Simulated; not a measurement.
# C2H3F3SeZn: a spread of methods and bases

Aim: run C2H3F3SeZn under a spread of inputs, and see what each costs and gives.

Program: an electronic-structure code, Gaussian basis. Level of theory: the settings change from run to run. These are calculated values, not measurements.

### 1 The geometry

An earlier PBE0-D4 in a triple-zeta def2 set relaxation fixed the geometry.

SMILES `[CH3][Zn][Se]C(F)(F)F`, 10 atoms, charge 0, spin multiplicity 1.

Atoms are counted from 1 here; the program's logs count them from 0.

Bond lengths: C1–Zn2 1.934 Å, C1–H8 1.091 Å, C1–H9 1.092 Å, C1–H10 1.092 Å, Zn2–Se3 2.322 Å, Se3–C4 1.958 Å, C4–F5 1.332 Å, C4–F6 1.330 Å, C4–F7 1.352 Å. Angles: Zn2–C1–H8 110.5°, Zn2–C1–H9 110.6°, Zn2–C1–H10 109.9°, H8–C1–H9 108.7°, H8–C1–H10 108.6°, H9–C1–H10 108.6°, C1–Zn2–Se3 178.2°, Zn2–Se3–C4 92.4°, Se3–C4–F5 112.2°, Se3–C4–F6 111.3°, Se3–C4–F7 112.1°, F5–C4–F6 107.3°, F5–C4–F7 106.6°, F6–C4–F7 107.1°.

As a file:

```csv
atom,x (Å),y (Å),z (Å)
C1,0.9798,-2.2362,-0.0877
Zn2,0.7345,-0.3619,-0.4953
Se3,0.4985,1.8861,-1.0274
C4,-1.0333,2.0945,0.1741
F5,-2.1849,2.1831,-0.4896
F6,-0.9182,3.1921,0.9161
F7,-1.1567,1.0514,1.0253
H8,0.3968,-2.8551,-0.7721
H9,2.0320,-2.5133,-0.1765
H10,0.6515,-2.4407,0.9332
```

### 2 PBE-QIDH/cc-pVTZ

Options: atoms shaken by 0.15 Å.

File in.yaml:

```yaml
crystal:
  periodic: [false, false, false]
  atoms:
    - {symbol: C, position_ang: [0.751537, -2.056190, -0.091361]}
    - {symbol: Zn, position_ang: [0.475918, -0.426522, -0.431418]}
    - {symbol: Se, position_ang: [0.525349, 1.673894, -1.053159]}
    - {symbol: C, position_ang: [-1.195577, 2.267484, 0.133858]}
    - {symbol: F, position_ang: [-2.431363, 2.153280, -0.441798]}
    - {symbol: F, position_ang: [-1.014759, 3.197299, 1.144523]}
    - {symbol: F, position_ang: [-1.138978, 0.877428, 1.130157]}
    - {symbol: H, position_ang: [0.452921, -2.940196, -1.045622]}
    - {symbol: H, position_ang: [2.052510, -2.160266, -0.017353]}
    - {symbol: H, position_ang: [0.488401, -2.589854, 1.119959]}
basis:
  gaussian: {orbitals: cc-pVTZ}
hamiltonian: {xc: {name: PBE-QIDH}}
output: {forces: true}
```

On the command line:

```bash
$ dft run in.yaml --threads 2 --pin off --events-out ev --progress --plain --max-ram 32768MiB --backend cpu
```

Standard output (excerpt; [...] marks lines left out):

```text
Functional definition: PBE-QIDH
  name "PBE-QIDH"
  cite "Brémond, Sancho-García, Pérez-Jiménez & Adamo, J. Chem. Phys. 141, 031101 (2014) doi:10.1063/1.4890314"
  cite "Perdew, Burke & Ernzerhof, Phys. Rev. Lett. 77, 3865 (1996) doi:10.1103/PhysRevLett.77.3865"
[...]
1967 factors; integrals over basis functions are off by at most 8.5e-4 eV
[...]
mean field -123984.77970355 eV, -4556.3566142034 hartree, gradient 4.5e-6 eV, S^2 0.000000; 0 other end points of the search recorded, 0 dependent functions left out
19 core orbitals not correlated: weight in the atoms' cores, before any rotation towards them, 1.000 or more for the frozen orbitals, at most 0.000 for the correlated occupied ones
reference -123984.77971693 eV, -4556.3566146951 hartree; 34, 34 occupied and 250, 250 virtual orbitals, 1967 factors
second order -67.82856935 eV of doubles, -0.00000000 eV of singles
[...]
Total energy: -124007.38924005 eV, -4557.1874993444 hartree
Atom 0 at     0.751537    -2.056190    -0.091361 Å, force     3.532544   -10.502389     2.292213 eV/Å
Atom 1 at     0.475918    -0.426522    -0.431418 Å, force    -1.575087     4.344999    -0.144171 eV/Å
Atom 2 at     0.525349     1.673894    -1.053159 Å, force    -2.172012     3.217446     0.530246 eV/Å
Atom 3 at    -1.195577     2.267484     0.133858 Å, force     0.895229    -3.946931     2.828789 eV/Å
Atom 4 at    -2.431363     2.153280    -0.441798 Å, force     3.366020     1.302334     1.946221 eV/Å
Atom 5 at    -1.014759     3.197299     1.144523 Å, force    -1.290886    -2.003025    -3.765196 eV/Å
Atom 6 at    -1.138978     0.877428     1.130157 Å, force    -0.403659     2.857937    -2.424980 eV/Å
Atom 7 at     0.452921    -2.940196    -1.045622 Å, force     0.914568     2.778727     3.387298 eV/Å
Atom 8 at     2.052510    -2.160266    -0.017353 Å, force    -3.774785     0.199561    -0.410925 eV/Å
Atom 9 at     0.488401    -2.589854     1.119959 Å, force     0.508068     1.751342    -4.239496 eV/Å
Dipole moment:     0.216827    -0.135537    -0.289862 e Å
```

Wall time 88 s (2 threads, shared host); peak memory 1.4 GiB.

Largest force 11.315 eV/Å, dipole 1.86 D.

### 3 HSE06/aug-cc-pVTZ

Set apart from the defaults: a point charge of 1.00 e beside it, D4 dispersion.

File in.yaml:

```yaml
crystal:
  periodic: [false, false, false]
  atoms:
    - {symbol: C, position_ang: [0.979841, -2.236225, -0.087742]}
    - {symbol: Zn, position_ang: [0.734531, -0.361919, -0.495276]}
    - {symbol: Se, position_ang: [0.498524, 1.886116, -1.027387]}
    - {symbol: C, position_ang: [-1.033317, 2.094504, 0.174076]}
    - {symbol: F, position_ang: [-2.184903, 2.183108, -0.489569]}
    - {symbol: F, position_ang: [-0.918204, 3.192146, 0.916053]}
    - {symbol: F, position_ang: [-1.156711, 1.051382, 1.025307]}
    - {symbol: H, position_ang: [0.396783, -2.855064, -0.772130]}
    - {symbol: H, position_ang: [2.031950, -2.513334, -0.176503]}
    - {symbol: H, position_ang: [0.651505, -2.440712, 0.933161]}
basis:
  gaussian: {orbitals: aug-cc-pVTZ, point_charges: [{charge: 1.00, position_ang: [6.707, -0.836, -0.200]}]}
hamiltonian: {xc: {name: HSE06}, dispersion: d4}
```

On the command line:

```bash
$ dft run in.yaml --threads 2 --pin off --events-out ev --progress --plain --max-ram 32768MiB --backend cuda --devices 0, --max-vram 18GiB
```

Standard output (excerpt; [...] marks lines left out):

```text
Functional definition: HSE06
  name "HSE06"
  cite "Heyd, Scuseria & Ernzerhof, J. Chem. Phys. 118, 8207 (2003) doi:10.1063/1.1564060"
  cite "Krukau, Vydrov, Izmaylov & Scuseria, J. Chem. Phys. 125, 224106 (2006) doi:10.1063/1.2404663"
  cite "Heyd & Scuseria, J. Chem. Phys. 120, 7274 (2004) doi:10.1063/1.1668634"
  cite "Ernzerhof & Perdew, J. Chem. Phys. 109, 3313 (1998) doi:10.1063/1.476928"
  cite "Perdew, Burke & Ernzerhof, Phys. Rev. Lett. 77, 3865 (1996) doi:10.1103/PhysRevLett.77.3865"
  parent pbe
[...]
  # The whole range is PBE's own exchange, as in plane waves. The composition of these papers is wPBEh.
[...]
2385 factors; their error is unknown
151 factors; integrals over basis functions are off by at most 3.7e-6 eV
[...]
mean field -124025.42786812 eV, -4557.8504066991 hartree, gradient 4.4e-5 eV, S^2 0.000000; 0 other end points of the search recorded, 0 dependent functions left out
reference -124025.42794059 eV, -4557.8504093622 hartree; 53, 53 occupied and 398, 398 virtual orbitals, 2385 factors
Total energy: -124025.61426391 eV, -4557.8572566181 hartree
```

Run time: 7 s. Hardware: 1 × H100 (card shared with other runs) with 2 threads, shared host; peak host memory 1 GiB.

### 4 wB97M-V/aug-cc-pVTZ

This run has charge +1, multiplicity 2.

in.yaml: that of step 3 with these lines changed.

```diff
@@ -14,3 +14,6 @@
 basis:
-  gaussian: {orbitals: aug-cc-pVTZ, point_charges: [{charge: 1.00, position_ang: [6.707, -0.836, -0.200]}]}
-hamiltonian: {xc: {name: HSE06}, dispersion: d4}
+  gaussian: {orbitals: aug-cc-pVTZ}
+total_charge: 1
+magnetization: {spin_polarized: true, initial_magnetization: 1}
+hamiltonian: {xc: {name: wB97M-V}}
+output: {forces: true}
```

The command is unchanged.

Standard output:

```text
Functional definition: wB97M-V
  name "wB97M-V"
  cite "Mardirossian & Head-Gordon, J. Chem. Phys. 144, 214110 (2016) doi:10.1063/1.4952647"
  cite "Becke, J. Chem. Phys. 107, 8554 (1997) doi:10.1063/1.475007"
  cite "Vydrov & Van Voorhis, J. Chem. Phys. 133, 244103 (2010) doi:10.1063/1.3521275"
  # Of w^i u^j: cxij and so on, Table III.
  parameter omega = 0.3/bohr
  parameter cx = 0.15
  parameter cx01 = 1.007
  parameter cx10 = 0.259
  parameter css00 = 0.443
  parameter css04 = -1.437
  parameter css10 = -4.535
  parameter css20 = -3.390
  parameter css43 = 4.278
  parameter cos00 = 1.000
  parameter cos10 = 1.358
  parameter cos20 = 2.924
  parameter cos21 = -8.812
  parameter cos60 = -1.390
  parameter cos61 = 9.142
  parameter b = 6.0
  parameter c = 0.01
  gx(w, u) = 1 - cx + cx01*u + cx10*w
  gss(w, u) = css00 + css04*u^4 + css10*w + css20*w^2 + css43*w^4*u^3
  gos(w, u) = cos00 + cos10*w + (cos20 + cos21*u)*w^2 + (cos60 + cos61*u)*w^6
  exchange = spin_sum(e_x_unif_sr(omega)*gx(b97_w, b97_u_x)) + cx*exact_x_sr(omega) + exact_x_lr(omega)
  correlation = spin_sum(e_c_pw_mod_same_spin*gss(b97_w, b97_u_same))
      + integral(e_c_pw_mod_opposite_spin*gos(b97_w_opposite, b97_u_opposite)) + vv10(b, c)
2314 factors; their error is unknown
533 factors; integrals over basis functions are off by at most 2.8e-5 eV
mean field evaluation 1: about -124018.5081 eV, gradient 6.4e1 eV
mean field evaluation 2: about -124009.6116 eV, gradient 8.3e1 eV
mean field evaluation 4: about -124031.8797 eV, gradient 2.8e0 eV
mean field evaluation 8: about -124031.9577 eV, gradient 3.4e-1 eV
mean field evaluation 16: about -124032.1604 eV, gradient 5.1e-2 eV
mean field evaluation 32: about -124032.1608 eV, gradient 7.3e-5 eV
mean field -124032.16079870 eV, -4558.0978373340 hartree, gradient 3.4e-5 eV, S^2 0.753126; 2 other end points of the search recorded, 0 dependent functions left out
the calculation of the forces begins
reference -124032.16087233 eV, -4558.0978400397 hartree; 53, 52 occupied and 398, 399 virtual orbitals, 2314 factors
Total energy: -124032.16087233 eV, -4558.0978400397 hartree
Atom 0 at     0.979841    -2.236225    -0.087742 Å, force     0.016851    -0.088714     0.042134 eV/Å
Atom 1 at     0.734531    -0.361919    -0.495276 Å, force     0.188031    -1.599434     0.370669 eV/Å
Atom 2 at     0.498524     1.886116    -1.027387 Å, force     0.095639     1.252510    -0.590962 eV/Å
Atom 3 at    -1.033317     2.094504     0.174076 Å, force    -2.317648     0.576579     1.793846 eV/Å
Atom 4 at    -2.184903     2.183108    -0.489569 Å, force     0.874981    -0.199741    -0.431764 eV/Å
Atom 5 at    -0.918204     3.192146     0.916053 Å, force     0.601779    -0.382950    -0.530182 eV/Å
Atom 6 at    -1.156711     1.051382     1.025307 Å, force     0.597425     0.086182    -0.557690 eV/Å
Atom 7 at     0.396783    -2.855064    -0.772130 Å, force     0.034107     0.138249     0.031259 eV/Å
Atom 8 at     2.031950    -2.513334    -0.176503 Å, force    -0.099960     0.116152    -0.022754 eV/Å
Atom 9 at     0.651505    -2.440712     0.933161 Å, force     0.008795     0.101167    -0.104555 eV/Å
Dipole moment:     0.520750    -0.168476    -0.379989 e Å
```

It took 21 s on 1 × H100 (card shared with other runs) with 2 threads, shared host; peak host memory 1.5 GiB.

Largest force 2.987 eV/Å, ⟨S²⟩ 0.753.

### 5 RPBE/cc-pVTZ-DK

Set apart from the defaults: a grid of angular degree 23, D3(BJ) with three-body dispersion.

in.yaml: that of step 4 with these lines changed.

```diff
@@ -14,6 +14,3 @@
 basis:
-  gaussian: {orbitals: aug-cc-pVTZ}
-total_charge: 1
-magnetization: {spin_polarized: true, initial_magnetization: 1}
-hamiltonian: {xc: {name: wB97M-V}}
-output: {forces: true}
+  gaussian: {orbitals: cc-pVTZ-DK, final_grid: {core_spheres: 8, valence_spheres: 7, degree: 23}}
+hamiltonian: {xc: {name: RPBE}, dispersion: d3bjatm}
```

On the command line:

```bash
$ dft run in.yaml --threads 2 --pin off --events-out ev --progress --plain --max-ram 32768MiB --backend cpu
```

Standard output:

```text
Functional definition: RPBE
  name "RPBE"
  cite "Hammer, Hansen & Nørskov, Phys. Rev. B 59, 7413 (1999) doi:10.1103/PhysRevB.59.7413"
  cite "Perdew, Burke & Ernzerhof, Phys. Rev. Lett. 77, 3865 (1996) doi:10.1103/PhysRevLett.77.3865"
  parameter kappa = 0.804
  parameter beta = 0.06672455060314922
  exchange = rpbe_x(kappa = kappa, mu = beta*pi^2/3)
  correlation = pbe_c(beta = beta)
1844 factors; their error is unknown
mean field evaluation 1: about -125258.7540 eV, gradient 9.6e1 eV
mean field evaluation 2: about -125212.5347 eV, gradient 2.0e2 eV
mean field evaluation 4: about -125272.8213 eV, gradient 1.3e1 eV
mean field evaluation 8: about -125273.0738 eV, gradient 1.2e-1 eV
mean field evaluation 16: about -125272.9917 eV, gradient 1.3e-3 eV
mean field -125272.99173483 eV, -4603.6975331716 hartree, gradient 3.6e-5 eV, S^2 0.000000; 0 other end points of the search recorded, 0 dependent functions left out
reference -125272.99177921 eV, -4603.6975348022 hartree; 53, 53 occupied and 250, 250 virtual orbitals, 1844 factors
Total energy: -125274.43218925 eV, -4603.7504688951 hartree
Relativity: scalar
```

It took 7.5 s on 2 threads, shared host; peak memory 0.62 GiB.

### 6 r2SCANh/6-31G*

Set apart from the defaults: charge +1, multiplicity 2, D4 dispersion, the search for lower states set to full.

in.yaml: that of step 5 with these lines changed.

```diff
@@ -14,3 +14,7 @@
 basis:
-  gaussian: {orbitals: cc-pVTZ-DK, final_grid: {core_spheres: 8, valence_spheres: 7, degree: 23}}
-hamiltonian: {xc: {name: RPBE}, dispersion: d3bjatm}
+  gaussian: {orbitals: "6-31G*"}
+total_charge: 1
+magnetization: {spin_polarized: true, initial_magnetization: 1}
+hamiltonian: {xc: {name: r2SCANh}, dispersion: d4}
+scf: {lower_state_search: full}
+output: {forces: true}
```

Same command.

Standard output (excerpt; [...] marks lines left out):

```text
Functional definition: r2SCANh
  name "r2SCANh"
  cite "Bursch, Neugebauer, Ehlert & Grimme, J. Chem. Phys. 156, 134105 (2022) doi:10.1063/5.0086040"
  cite "Furness, Kaplan, Ning, Perdew & Sun, J. Phys. Chem. Lett. 11, 8208 (2020) doi:10.1021/acs.jpclett.0c02405"
  cite "Furness, Kaplan, Ning, Perdew & Sun, J. Phys. Chem. Lett. 11, 9248 (2020) doi:10.1021/acs.jpclett.0c03077"
  parent r2scan
[...]
1416 factors; integrals over basis functions are off by at most 7.9e-4 eV
[...]
mean field -124011.30977652 eV, -4557.3315764024 hartree, gradient 4.8e-6 eV, S^2 0.754886; 10 other end points of the search recorded, 0 dependent functions left out
[...]
reference -124011.30979059 eV, -4557.3315769193 hartree; 53, 52 occupied and 99, 100 virtual orbitals, 1416 factors
Total energy: -124011.36656964 eV, -4557.3336635109 hartree
Atom 0 at     0.979841    -2.236225    -0.087742 Å, force    -0.188323     0.639676    -0.234665 eV/Å
Atom 1 at     0.734531    -0.361919    -0.495276 Å, force     0.183039    -1.437973     0.579253 eV/Å
Atom 2 at     0.498524     1.886116    -1.027387 Å, force     0.220511     0.800887    -0.587775 eV/Å
Atom 3 at    -1.033317     2.094504     0.174076 Å, force    -2.443923     0.575815     1.818461 eV/Å
Atom 4 at    -2.184903     2.183108    -0.489569 Å, force     0.894136    -0.238793    -0.452426 eV/Å
Atom 5 at    -0.918204     3.192146     0.916053 Å, force     0.683446    -0.385440    -0.563568 eV/Å
Atom 6 at    -1.156711     1.051382     1.025307 Å, force     0.654147    -0.053313    -0.542653 eV/Å
Atom 7 at     0.396783    -2.855064    -0.772130 Å, force    -0.023137    -0.034472    -0.028537 eV/Å
Atom 8 at     2.031950    -2.513334    -0.176503 Å, force     0.092856     0.071097    -0.063078 eV/Å
Atom 9 at     0.651505    -2.440712     0.933161 Å, force    -0.072751     0.062517     0.074988 eV/Å
Dipole moment:     0.498812    -0.252725    -0.300790 e Å
```

Run time: 1.8 min. Hardware: 2 threads, shared host; peak memory 0.91 GiB.

Largest force 3.100 eV/Å, ⟨S²⟩ 0.755.

### 7 B2GP-PLYP/aug-pcseg-2

Set apart from the defaults: charge -1, multiplicity 2, relativity set to scalar, the search for lower states set to full.

in.yaml: that of step 6 with these lines changed.

```diff
@@ -14,7 +14,6 @@
 basis:
-  gaussian: {orbitals: "6-31G*"}
-total_charge: 1
+  gaussian: {orbitals: aug-pcseg-2}
+total_charge: -1
 magnetization: {spin_polarized: true, initial_magnetization: 1}
-hamiltonian: {xc: {name: r2SCANh}, dispersion: d4}
+hamiltonian: {xc: {name: B2GP-PLYP}, pseudopotentials: {relativity: scalar}}
 scf: {lower_state_search: full}
-output: {forces: true}
```

On the command line:

```bash
$ dft run in.yaml --threads 2 --pin off --events-out ev --progress --plain --max-ram 32768MiB --backend cuda --devices 0, --max-vram 18GiB
```

Standard output (excerpt; [...] marks lines left out):

```text
Functional definition: B2GP-PLYP
  name "B2GP-PLYP"
  cite "Karton, Tarnopolsky, Lamère, Schatz & Martin, J. Phys. Chem. A 112, 12868 (2008) doi:10.1021/jp801805p"
  cite "Becke, Phys. Rev. A 38, 3098 (1988) doi:10.1103/PhysRevA.38.3098"
  cite "Lee, Yang & Parr, Phys. Rev. B 37, 785 (1988) doi:10.1103/PhysRevB.37.785"
[...]
2955 factors; integrals over basis functions are off by at most 6.8e-4 eV
[...]
mean field -124965.23541033 eV, -4592.3876968508 hartree, gradient 7.7e-6 eV, S^2 0.750574; 12 other end points of the search recorded, 0 dependent functions left out
19 core orbitals not correlated: weight in the atoms' cores, before any rotation towards them, 1.000 or more for the frozen orbitals, at most 0.000 for the correlated occupied ones
reference -124965.23550929 eV, -4592.3877004876 hartree; 35, 34 occupied and 385, 386 virtual orbitals, 2955 factors
second order -62.55227311 eV of doubles, -0.00000000 eV of singles
Total energy: -124987.75432761 eV, -4593.2152517971 hartree
Relativity: scalar
```

It took 52 s on 1 × H100 (card shared with other runs) with 2 threads, shared host; peak host memory 2.8 GiB.

⟨S²⟩ 0.751.

### 8 r2SCAN50/def2-TZVP

Options: charge +1, multiplicity 2, restricted open-shell orbitals, atoms shaken by 0.15 Å, D3(BJ) dispersion.

File in.yaml:

```yaml
crystal:
  periodic: [false, false, false]
  atoms:
    - {symbol: C, position_ang: [1.111884, -2.209368, -0.219901]}
    - {symbol: Zn, position_ang: [0.634630, -0.187935, -0.131522]}
    - {symbol: Se, position_ang: [0.365762, 1.854460, -0.868257]}
    - {symbol: C, position_ang: [-0.906308, 2.042151, 0.328634]}
    - {symbol: F, position_ang: [-2.083845, 2.116974, -0.689289]}
    - {symbol: F, position_ang: [-1.056425, 3.455111, 0.667619]}
    - {symbol: F, position_ang: [-1.085446, 0.883159, 1.036627]}
    - {symbol: H, position_ang: [0.345774, -2.882829, -0.630637]}
    - {symbol: H, position_ang: [2.126848, -2.826277, 0.056772]}
    - {symbol: H, position_ang: [0.725599, -2.472934, 0.995307]}
basis:
  gaussian: {orbitals: def2-TZVP}
total_charge: 1
magnetization: {spin_polarized: false, initial_magnetization: 1}
hamiltonian: {xc: {name: r2SCAN50}, dispersion: d3bj}
output: {forces: true}
```

On the command line:

```bash
$ dft run in.yaml --threads 2 --pin off --events-out ev --progress --plain --max-ram 32768MiB --backend cpu
```

Standard output (excerpt; [...] marks lines left out):

```text
Warning: the engine holds no damping parameters fitted to this dispersion correction and functional, so the run takes those fitted to r2scan50 beside the three-body term, which d3bj leaves out (hamiltonian.dispersion, under Limitations)
Functional definition: r2SCAN50
  name "r2SCAN50"
  cite "Bursch, Neugebauer, Ehlert & Grimme, J. Chem. Phys. 156, 134105 (2022) doi:10.1063/5.0086040"
  cite "Furness, Kaplan, Ning, Perdew & Sun, J. Phys. Chem. Lett. 11, 8208 (2020) doi:10.1021/acs.jpclett.0c02405"
  cite "Furness, Kaplan, Ning, Perdew & Sun, J. Phys. Chem. Lett. 11, 9248 (2020) doi:10.1021/acs.jpclett.0c03077"
  parent r2scan
[...]
2154 factors; their error is unknown
[...]
mean field -124023.81403501 eV, -4557.7910994261 hartree, gradient 1.5e-5 eV, S^2 0.750000; 3 other end points of the search recorded, 0 dependent functions left out
[...]
reference -124023.81404372 eV, -4557.7910997460 hartree; 53, 52 occupied and 216, 217 virtual orbitals, 2154 factors
Total energy: -124023.89841148 eV, -4557.7942002042 hartree
Atom 0 at     1.111884    -2.209368    -0.219901 Å, force    -0.009258    -1.677538     5.757740 eV/Å
Atom 1 at     0.634630    -0.187935    -0.131522 Å, force     1.768107    -5.925103     0.069947 eV/Å
Atom 2 at     0.365762     1.854460    -0.868257 Å, force     3.319826     2.642684    -3.798048 eV/Å
Atom 3 at    -0.906308     2.042151     0.328634 Å, force    -8.106055     4.199616    -1.308566 eV/Å
Atom 4 at    -2.083845     2.116974    -0.689289 Å, force     3.265857    -1.528766     3.012686 eV/Å
Atom 5 at    -1.056425     3.455111     0.667619 Å, force     1.071422    -5.687631     1.325162 eV/Å
Atom 6 at    -1.085446     0.883159     1.036627 Å, force    -0.377718     3.912183     0.167599 eV/Å
Atom 7 at     0.345774    -2.882829    -0.630637 Å, force     0.635407     0.615854    -0.626232 eV/Å
Atom 8 at     2.126848    -2.826277     0.056772 Å, force    -2.269560     2.299025    -1.687021 eV/Å
Atom 9 at     0.725599    -2.472934     0.995307 Å, force     0.701971     1.149676    -2.913266 eV/Å
Dipole moment:     0.483100    -0.030276     0.096801 e Å
```

Wall time 3.1 min (2 threads, shared host); peak memory 2.6 GiB.

Largest force 9.223 eV/Å.

(Continued in part 2 of 2.)

Hardware used for the timed runs behind this: 2 threads (processor not recorded), plus one NVIDIA H100 GPU for 4 of the runs. Some GPUs were shared, and the program was a development build.
